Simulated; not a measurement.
# A point defect in Al3GaN4: C interstitial

What does a C interstitial cost in Al3GaN4, and how do its neighbours move? It is set in a cell of 32 host atoms, in the charges +3, +2, +1, 0.

Computed with an electronic-structure code (DFT PBE, scalar-relativistic, plane waves, PAW, unless a step's input says otherwise).

2 further runs of the same task are left out: 2 set aside as unsound or not needed.

## (1) The structure to begin with

It takes space group P-43m (No. 215, cubic). Conventional cell: a = 4.439 Å, b = 4.439 Å, c = 4.439 Å, α = 90.00°, β = 90.00°, γ = 90.00°. Around Al (site symmetry -42m) lie 4 N at 1.91 Å. Around Ga (site symmetry -43m) lie 4 N at 1.97 Å. Around N (site symmetry 3m) lie 3 Al at 1.91 Å and 1 Ga at 1.97 Å.

Coordinates:

```cif
data_structure
_symmetry_space_group_name_H-M 'P 1'
_symmetry_Int_Tables_number 1
_cell_length_a 4.4386
_cell_length_b 4.4386
_cell_length_c 4.4386
_cell_angle_alpha 90.000
_cell_angle_beta 90.000
_cell_angle_gamma 90.000
_cell_volume 87.45
loop_
_atom_site_label
_atom_site_type_symbol
_atom_site_fract_x
_atom_site_fract_y
_atom_site_fract_z
_atom_site_occupancy
Al1 Al 0.50000 0.50000 0.00000 1
Al2 Al 0.50000 0.00000 0.50000 1
Al3 Al 0.00000 0.50000 0.50000 1
Ga1 Ga 0.00000 0.00000 0.00000 1
N1 N 0.74405 0.74405 0.25595 1
N2 N 0.74405 0.25595 0.74405 1
N3 N 0.25595 0.74405 0.74405 1
N4 N 0.25595 0.25595 0.25595 1
```

It goes back to an entry of the Materials Project, which need not be the stable form.

It is the result of an earlier relaxation at this level (volume 10.93 Å³/atom; gap on the mesh: 3.30 eV).

The host's static dielectric tensor, from an earlier linear-response run, has a mean of 9.12.

The perfect supercell (rows -1 1 1; 1 -1 1; 1 1 -1 in vectors of this cell) comes from an earlier run at this level (32 atoms, E(σ→0) -27762.1352 eV, gap 4.43 eV on its own mesh).

## (2) Making the defect

The extra atom is put at (0.250, 0.250, 0.000) of the supercell, the middle of a void of radius 1.94 Å. The other atoms start on their ideal sites. Its neighbours are 4 N at 1.94 Å, 2 Ga at 2.22 Å, 4 Al at 2.22 Å.

## (3) Charge state 0

File input.yaml:

```yaml
crystal:
  lattice:
    - [-4.4386454926, 4.4386454926, 4.4386454926]
    - [4.4386454926, -4.4386454926, 4.4386454926]
    - [4.4386454926, 4.4386454926, -4.4386454926]
  atoms:
    - { symbol: Al, position: [0.75, 0.75, 0.5] }
    - { symbol: Al, position: [0.25, 0.25, 0.5] }
    - { symbol: Al, position: [0.25, 0.75, 0.0] }
    - { symbol: Al, position: [0.75, 0.25, 0.0] }
    - { symbol: Al, position: [0.75, 0.5, 0.75] }
    - { symbol: Al, position: [0.25, 0.0, 0.75] }
    - { symbol: Al, position: [0.25, 0.5, 0.25] }
    - { symbol: Al, position: [0.75, 0.0, 0.25] }
    - { symbol: Al, position: [0.5, 0.25, 0.25] }
    - { symbol: Al, position: [0.0, 0.75, 0.25] }
    - { symbol: Al, position: [0.0, 0.25, 0.75] }
    - { symbol: Al, position: [0.5, 0.75, 0.75] }
    - { symbol: Ga, position: [0.0, 0.5, 0.5] }
    - { symbol: Ga, position: [0.5, 0.0, 0.5] }
    - { symbol: Ga, position: [0.5, 0.5, 0.0] }
    - { symbol: Ga, position: [0.0, 0.0, 0.0] }
    - { symbol: "N", position: [0.5, 0.5, 0.7440501726] }
    - { symbol: "N", position: [0.0, 0.0, 0.7440501726] }
    - { symbol: "N", position: [1.0, 0.5, 0.2440501726] }
    - { symbol: "N", position: [0.5, 1.0, 0.2440501726] }
    - { symbol: "N", position: [0.5, 0.7440501726, 0.5] }
    - { symbol: "N", position: [1.0, 0.2440501726, 0.5] }
    - { symbol: "N", position: [0.0, 0.7440501726, 0.0] }
    - { symbol: "N", position: [0.5, 0.2440501726, 1.0] }
    - { symbol: "N", position: [0.7440501726, 0.5, 0.5] }
    - { symbol: "N", position: [0.2440501726, 1.0, 0.5] }
    - { symbol: "N", position: [0.2440501726, 0.5, 1.0] }
    - { symbol: "N", position: [0.7440501726, 0.0, 0.0] }
    - { symbol: "N", position: [0.2559498274, 0.2559498274, 0.2559498274] }
    - { symbol: "N", position: [0.7559498274, 0.7559498274, 0.2559498274] }
    - { symbol: "N", position: [0.7559498274, 0.2559498274, 0.7559498274] }
    - { symbol: "N", position: [0.2559498274, 0.7559498274, 0.7559498274] }
    - { symbol: C, position: [0.25, 0.25, 0.0] }
  host:
    lattice:
      - [4.4386454926, 0.0, 0.0]
      - [0.0, 4.4386454926, 0.0]
      - [0.0, 0.0, 4.4386454926]
    atoms:
      - { symbol: Al, position: [0.5, 0.5, 0.0] }
      - { symbol: Al, position: [0.5, 0.0, 0.5] }
      - { symbol: Al, position: [0.0, 0.5, 0.5] }
      - { symbol: Ga, position: [0.0, 0.0, 0.0] }
      - { symbol: "N", position: [0.7440501726, 0.7440501726, 0.2559498274] }
      - { symbol: "N", position: [0.7440501726, 0.2559498274, 0.7440501726] }
      - { symbol: "N", position: [0.2559498274, 0.7440501726, 0.7440501726] }
      - { symbol: "N", position: [0.2559498274, 0.2559498274, 0.2559498274] }
basis:
  ecutwfc: 420
  xc_grid: 2
kpoints:
  mp_grid: { grid: [2, 2, 2], shift: [0.5, 0.5, 0.5] }
hamiltonian:
  xc: pbe
scf:
  occupations: { method: gaussian, width: 0.01 }
output:
  forces: true
  stress: false
  eigenvalues: true
  charged_corrections:
    defect_position: [0.25, 0.25, 0.0]
    epsilon: [[9.1199, 0.0, 0.0], [0.0, 9.1199, 0.0], [0.0, 0.0, 9.1199]]
  write_density: true
  write_potential: true
  elf: true
  volumetric_format: npy
relax:
  adjacent_minimum: "off"
  f_tol: 0.025
  max_steps: 45
```

Command:

```
> dft run input.yaml --threads 4 --pin off --max-ram 10240MiB --backend cpu --events-out ev --progress --plain --runs-dir out
```

What it wrote (excerpt; [...] marks lines left out):

```text
Warning: RAYON_NUM_THREADS=4 ignored (pool sized by the plan → 4); use --threads N
[...]
Pseudopotentials: kind: paw
Pseudopotential: Al, paw, valence charge 3, recommended cutoff 420 eV (normal), Al.paw
Pseudopotential: Ga, paw, valence charge 13, recommended cutoff 420 eV (normal), Ga.paw
Pseudopotential: N, paw, valence charge 5, recommended cutoff 420 eV (normal), N.paw
Pseudopotential: C, paw, valence charge 4, recommended cutoff 420 eV (normal), C.paw
Functional definition: PBE
[...]
Crystal: 33 atoms, lattice volume = 349.793 Å³
Basis set: ecut = 420 eV, 6819 PW (Γ), exchange–correlation on 108×108×108 points (8 copies of the dense FFT grid, shifted against one another)
[...]
relax step   1: F+E_penalty+E_count = -28000.51574684 eV  Δ(F+E_penalty+E_count) = +0.000e0 eV  max|allowed force component| = 1.765e0 eV/Å  Δτ_max = 0.0000 Å  (6 SCF iters, dr2 threshold 1.56e-5 eV, accepted)
[...]
relax step   4: F+E_penalty+E_count = -28001.98691539 eV  Δ(F+E_penalty+E_count) = -5.661e-2 eV  max|allowed force component| = 1.698e-1 eV/Å  Δτ_max = 0.0341 Å  (6 SCF iters, dr2 threshold 3.81e-6 eV, accepted)
[...]
relax step   5: F+E_penalty+E_count = -28002.01734729 eV  Δ(F+E_penalty+E_count) = -3.043e-2 eV  max|allowed force component| = 3.645e-2 eV/Å  Δτ_max = 0.0442 Å  (6 SCF iters, dr2 threshold 1.80e-6 eV, accepted)
SCF iter   1: F=—  HF=-28002.018217 eV  |F-HF|=—  |Δ(HF+E_count)|=         —  Δρ=3.83e-4  dr2=4.44e-4  ethr=3.83e-6  ⟨swp⟩=3.0  Hψ=736  notcnv=0  defer=77
```

## (4) More of the same log: C interstitial, charge +0, atoms relaxed at the host's cell

The log, continued:

```text
preconditioner: auto → Resta (q_TF=auto, 2.424 Å⁻¹)  ε∞=4.3  [insulator: Δε(μ)=0.069 eV  Ē_g=14.324 eV  σ=0.010 eV  W_gap=1.00  n_scr=78 (ndim 8)  ℏωp=26.0 eV  f_vac=0.000  D(μ)=0.00/eV (n_scr^D=0)  ε∞_Penn≈4.3]
SCF iter   2: F=—  HF=-28002.018134 eV  |F-HF|=—  |Δ(HF+E_count)|=   8.23e-5  Δρ=1.91e-4  dr2=1.13e-4  ethr=2.58e-7  ⟨swp⟩=1.0  Hψ=411  notcnv=0  defer=77
SCF iter   3: F=—  HF=-28002.018106 eV  |F-HF|=—  |Δ(HF+E_count)|=   2.83e-5  Δρ=2.61e-5  dr2=2.13e-6  ethr=6.55e-8  ⟨swp⟩=2.0  Hψ=430  notcnv=0  defer=77
SCF iter   4: F=—  HF=-28002.017883 eV  |F-HF|=—  |Δ(HF+E_count)|=   2.23e-4  Δρ=8.06e-6  dr2=1.58e-7  ethr=1.24e-9  ⟨swp⟩=2.0  Hψ=535  notcnv=0  defer=77
iter 5 did not close the SCF: its close was put off for the readings that it lacked (scf_convergence_deferred on its scf_iter line)
SCF iter   5: F=-28002.017883 eV  HF=-28002.017883 eV  |F-HF|=5.27e-8  |Δ(HF+E_count)|=   1.17e-7  Δρ=3.48e-6  dr2=3.43e-8  ethr=9.18e-11  ⟨swp⟩=2.0  Hψ=532  notcnv=0  defer=77
SCF iter   6: F=-28002.017883 eV  HF=-28002.017883 eV  |F-HF|=2.17e-9  |Δ(HF+E_count)|=   1.61e-8  Δρ=1.06e-6  dr2=4.73e-9  ethr=2.00e-11  ⟨swp⟩=12.3  Hψ=2325  notcnv=0
SCF 6 converged in 6 iterations: F = -28002.017883 eV  dr2 = 4.73e-9
relax step   6: F+E_penalty+E_count = -28002.01788255 eV  Δ(F+E_penalty+E_count) = -5.353e-4 eV  max|allowed force component| = 1.453e-2 eV/Å  Δτ_max = 0.0043 Å  (6 SCF iters, accepted)
SCF converged after 6 iterations
Free energy (F): -28002.017883 eV
Harris-Foulkes:  -28002.017883 eV  (|F-HF|=2.17e-9)
Internal energy: -28002.017882 eV  (E = F + TS)
E sigma→0 (E₀):  -28002.017883 eV
Entropy (-TS):   -0.000000 eV (-0.000 meV/atom)
Fermi energy:    9.849080 eV
--- Per-component energies (eV) ---
  E_band       = 115.752288
  E_kinetic    = 2977.872111
  E_local      = -12320.075919  (includes V_loc(G=0)·N_el)
  E_nonlocal   = 2593.746406
  E_hartree    = 5391.995845
  E_xc         = -1781.922389
  E_vxc        = -1887.316208  (∫ρ·V_xc dr)
  E_paw        = -15719.740573  (= ΣΔE_a)
  E_vpaw       = -2032.467033  (= ΣTr[D̂ρ^β])
  E_aug_tail   = 0.001207  (compensation charges beyond the density's cutoff)
  E_ewald      = -9143.894571
  E_smearing   = -0.000000  (= −TS)
  E_closure    = -0.000000  (closes the sum)
  Σ components = -28002.017883   (vs F -28002.017883, Δ=0.00e0)
--- Forces (eV/Å), atoms counted from 1 ---
  atom   1  Al    -0.00307367    -0.00307367     0.00520500
  atom   2  Al     0.00307367     0.00307367     0.00520500
  atom   3  Al     0.00307367    -0.00307367    -0.00520500
  atom   4  Al    -0.00307367     0.00307367    -0.00520500
  atom   5  Al    -0.00765702     0.00000000     0.00000000
  atom   6  Al    -0.01453451     0.00000000     0.00000000
  atom   7  Al     0.01453451    -0.00000000     0.00000000
  atom   8  Al     0.00765702     0.00000000     0.00000000
  atom   9  Al     0.00000000     0.01453451     0.00000000
  atom  10  Al     0.00000000     0.00765702     0.00000000
  atom  11  Al     0.00000000    -0.01453451     0.00000000
  atom  12  Al     0.00000000    -0.00765702     0.00000000
  atom  13  Ga     0.00000000    -0.00000000     0.00000000
  atom  14  Ga     0.00000000     0.00000000     0.00000000
  atom  15  Ga     0.00000000    -0.00000000    -0.00763961
  atom  16  Ga     0.00000000     0.00000000     0.00763961
  atom  17  N     -0.00383850    -0.00383850     0.00010422
  atom  18  N      0.01038379     0.01038379     0.01033962
  atom  19  N     -0.00088281    -0.00531387    -0.00345797
  atom  20  N     -0.00531387    -0.00088281    -0.00345797
  atom  21  N     -0.00088281     0.00531387     0.00345797
  atom  22  N     -0.00531387     0.00088281     0.00345797
  atom  23  N     -0.00383850     0.00383850    -0.00010422
  atom  24  N      0.01038379    -0.01038379    -0.01033962
  atom  25  N      0.00531387    -0.00088281     0.00345797
  atom  26  N      0.00088281    -0.00531387     0.00345797
  atom  27  N     -0.01038379     0.01038379    -0.01033962
  atom  28  N      0.00383850    -0.00383850    -0.00010422
  atom  29  N     -0.01038379    -0.01038379     0.01033962
  atom  30  N      0.00383850     0.00383850     0.00010422
  atom  31  N      0.00531387     0.00088281    -0.00345797
  atom  32  N      0.00088281     0.00531387    -0.00345797
  atom  33  C      0.00000000    -0.00000000    -0.00000000
  max |Σ_I F_I| component: 6.07e-18 eV/Å
--- Band table (eV) ---
  k-point 0: bands = ["-7.1499", "-6.8492", "-6.7702", "-6.7702", "-6.1695", "-6.1262", "-6.1262", "-6.1052", "-5.9979", "-5.9979", "-5.9776", "-5.9574", "-5.9420", "-5.8264", "-5.7804", "-5.7804", "-5.3691", "-5.3361", "-5.2419", "-5.2407", "-5.0880", "-5.0880", "-5.0783", "-5.0783", "-4.6443", "-4.6443", "-4.5647", "-4.5536", "-4.4499", "-4.4499", "-4.4343", "-4.3776", "-4.3640", "-4.3640", "-4.3231", "-4.2955", "-1.1174", "1.8076", "2.0917", "2.0917", "2.2807", "2.4235", "2.4235", "2.7598", "2.7966", "2.7966", "2.8053", "2.9893", "3.8037", "3.9854", "4.1429", "4.1429", "4.5368", "4.5651", "4.5651", "4.7499", "5.0556", "5.0556", "5.0630", "5.1713", "5.1713", "5.2102", "5.2307", "5.3409", "5.8543", "5.8543", "5.8932", "6.1744", "6.1905", "6.1905", "6.2489", "6.2810", "6.3879", "6.4429", "6.4429", "6.5001", "7.2327", "7.2327", "7.2813", "7.2925", "7.3361", "7.3767", "7.3767", "7.4067", "7.8743", "9.8152", "9.8152", "10.2122", "12.8056", "12.9601", "12.9601", "13.0931", "13.2554", "13.3620", "13.4330", "13.4330", "13.6361", "13.6529", "13.6679", "13.6679", "14.2191", "14.4650", "14.6344", "14.6344", "15.5260", "15.9815", "16.0894", "16.0894", "16.6895", "17.1819", "17.2627", "17.2627", "17.4744", "17.5228", "17.5228", "17.7209", "17.9870", "18.1328", "18.2817"]
[... 2 lines left out ...]
--- Relaxed structure (6 steps of the walk, 6 accepted, 0 SCFs on fresh bases) ---
  F+E_penalty+E_count = -28002.01788255 eV   max|allowed force component| = 1.453e-2 eV/Å
  atoms:
    - { symbol: Al, position: [0.7324715476144135, 0.7324715476144135, 0.48487159370958977] }
    - { symbol: Al, position: [0.2475999539048237, 0.2475999539048237, 0.5151284062904103] }
    - { symbol: Al, position: [0.2524000460951764, 0.7675284523855869, 0.0] }
    - { symbol: Al, position: [0.7675284523855869, 0.2524000460951764, 0.0] }
    - { symbol: Al, position: [0.7500000000000002, 0.49593254415417753, 0.7459325441541778] }
    - { symbol: Al, position: [0.25, 0.005935977349051491, 0.7559359773490517] }
    - { symbol: Al, position: [0.2500000000000001, 0.4940640226509486, 0.2440640226509485] }
    - { symbol: Al, position: [0.7500000000000002, 0.004067455845822521, 0.2540674558458225] }
    - { symbol: Al, position: [0.4940640226509486, 0.2500000000000001, 0.2440640226509485] }
    - { symbol: Al, position: [0.004067455845822521, 0.7500000000000002, 0.2540674558458225] }
    - { symbol: Al, position: [0.005935977349051491, 0.25, 0.7559359773490517] }
    - { symbol: Al, position: [0.49593254415417753, 0.7500000000000002, 0.7459325441541778] }
    - { symbol: Ga, position: [4.515186652944178e-20, 0.5000000000000001, 0.5000000000000001] }
    - { symbol: Ga, position: [0.5000000000000001, -1.7283542351843567e-19, 0.5000000000000001] }
    - { symbol: Ga, position: [0.5130050112307113, 0.5130050112307113, 4.9222936462423423e-20] }
    - { symbol: Ga, position: [-0.013005011230711395, -0.013005011230711395, 4.922293646242365e-20] }
    - { symbol: N, position: [0.5026432860881516, 0.5026432860881516, 0.7420289063509886] }
    - { symbol: N, position: [-0.028385048266275303, -0.028385048266275303, 0.7268986315686442] }
    - { symbol: N, position: [1.0069866775081016, 0.501078490194832, 0.24641323390963046] }
    - { symbol: N, position: [0.501078490194832, 1.0069866775081016, 0.24641323390963046] }
    - { symbol: N, position: [0.49301332249189894, 0.7394265564015293, 0.4940918126867307] }
    - { symbol: N, position: [0.9989215098051683, 0.24533474371479863, 0.5059081873132694] }
    - { symbol: N, position: [-0.0026432860881515086, 0.739385620262837, 0.0] }
    - { symbol: N, position: [0.5283850482662753, 0.2552836798349195, 1.0] }
    - { symbol: N, position: [0.7394265564015293, 0.49301332249189894, 0.4940918126867307] }
    - { symbol: N, position: [0.24533474371479863, 0.9989215098051683, 0.5059081873132694] }
    - { symbol: N, position: [0.2552836798349195, 0.5283850482662753, 1.0] }
    - { symbol: N, position: [0.739385620262837, -0.0026432860881515086, 0.0] }
    - { symbol: N, position: [0.2447163201650806, 0.2447163201650806, 0.2731013684313559] }
    - { symbol: N, position: [0.7606143797371631, 0.7606143797371631, 0.25797109364901144] }
    - { symbol: N, position: [0.7605734435984708, 0.25466525628520137, 0.7535867660903697] }
    - { symbol: N, position: [0.25466525628520137, 0.7605734435984708, 0.7535867660903697] }
    - { symbol: C, position: [0.25000000000000006, 0.25000000000000006, 4.9222936462424784e-20] }
```

It took 39 s on 4 threads of Arm Neoverse V1, shared host; peak memory 0.94 GiB.

The steps of the relaxation:

```csv
step,energy from step 1 (eV/cell),largest force component (eV/Å)
1,0.0000,1.7650
2,-1.0269,1.0908
3,-1.4146,0.2469
4,-1.4712,0.1698
5,-1.5016,0.0364
6,-1.5021,0.0145
```

Step 1 is the start.

The largest move, 0.21 Å, is shared by several atoms, N18 among them.

For the maps the cell is shifted so that the defect's site lies at its middle.

Density in a lattice plane of the grid's cell (edges 7.69 and 7.69 Å, at 0.513 of the third edge), which holds Al and Ga and N and C.

Values in e/Å³, 12 rows by 12 columns:
```
 0.07  0.18  1.02  1.58  0.43  0.21  0.50  0.52  0.18  0.17  0.24  0.14
 0.07  0.11  0.20  0.15  0.09  0.51  2.82  1.85  0.45  3.63  2.92  0.24
 0.05  0.07  0.07  0.03  0.13  1.15  3.40  1.27  0.80 32.53  3.63  0.17
 0.10  0.13  0.12  0.09  0.14  0.48  0.59  0.34  0.43  0.80  0.45  0.18
 0.12  0.12  0.15  0.08  0.12  0.39  1.06  0.72  0.34  1.27  1.85  0.52
 0.07  0.08  0.11  0.07  0.16  0.89  1.57  1.06  0.59  3.40  2.82  0.50
 0.29  0.31  0.13  0.14  0.22  0.54  0.89  0.39  0.48  1.15  0.51  0.21
 1.82  1.02  0.39  1.15  0.65  0.22  0.16  0.12  0.14  0.13  0.09  0.43
 3.51  1.40  2.46 43.14  1.15  0.14  0.07  0.08  0.09  0.03  0.15  1.58
 1.23  0.41  1.29  2.46  0.39  0.13  0.11  0.15  0.12  0.07  0.20  1.02
 0.12  0.11  0.41  1.40  1.02  0.31  0.08  0.12  0.13  0.07  0.11  0.18
 0.04  0.12  1.23  3.51  1.82  0.29  0.07  0.12  0.10  0.05  0.07  0.07
```
Columns run along the first of these edges and rows up along the second, over one cell in 12 and 12 even steps from the bottom left corner. Atoms in the plane (fractional): Al at (0.51, 0.02), Al at (0.02, 0.51), Ga at (0.77, 0.77), Ga at (0.24, 0.24), N at (0.25, 1.00), N at (0.78, 0.51), N at (0.51, 0.78), N at (1.00, 0.25), C at (0.51, 0.51).

ELF in the same plane.

Ten even steps from '0' (0.01) to '9' (0.88):
```
003797589720256421111100
004799875227999742122110
002565420169989842111211
001111000487228731000211
000000002687368520001210
001100002688765221012221
111110002443322212346653
000111001235766324899985
000011012589646427747994
000011013795158447317981
012211112575697358778840
898521111257884268875225
999732221124542234321169
678621001111111100001488
059410101210000000002784
687210012211111100004897
863221234431111110014798
321135788861000110013565
001479779970000010001110
002685049950000110000000
```
Columns run along the first of these edges and rows up along the second, over one cell in 24 and 20 even steps from the bottom left corner. Atoms in the plane (fractional): Al at (0.51, 0.02), Al at (0.02, 0.51), Ga at (0.77, 0.77), Ga at (0.24, 0.24), N at (0.25, 1.00), N at (0.78, 0.51), N at (0.51, 0.78), N at (1.00, 0.25), C at (0.51, 0.51).

Both are smooth fields of the valence electrons: close to the nuclei they are not physical.

Outside the cores ELF peaks at 0.89 on the N–Al line, 0.8 Å from N; 0.88 in the shell around C, 0.7 Å from C; 0.87 beside C, off the lines to its neighbours, 0.7 Å from C.

(Continued in part 2 of 4.)
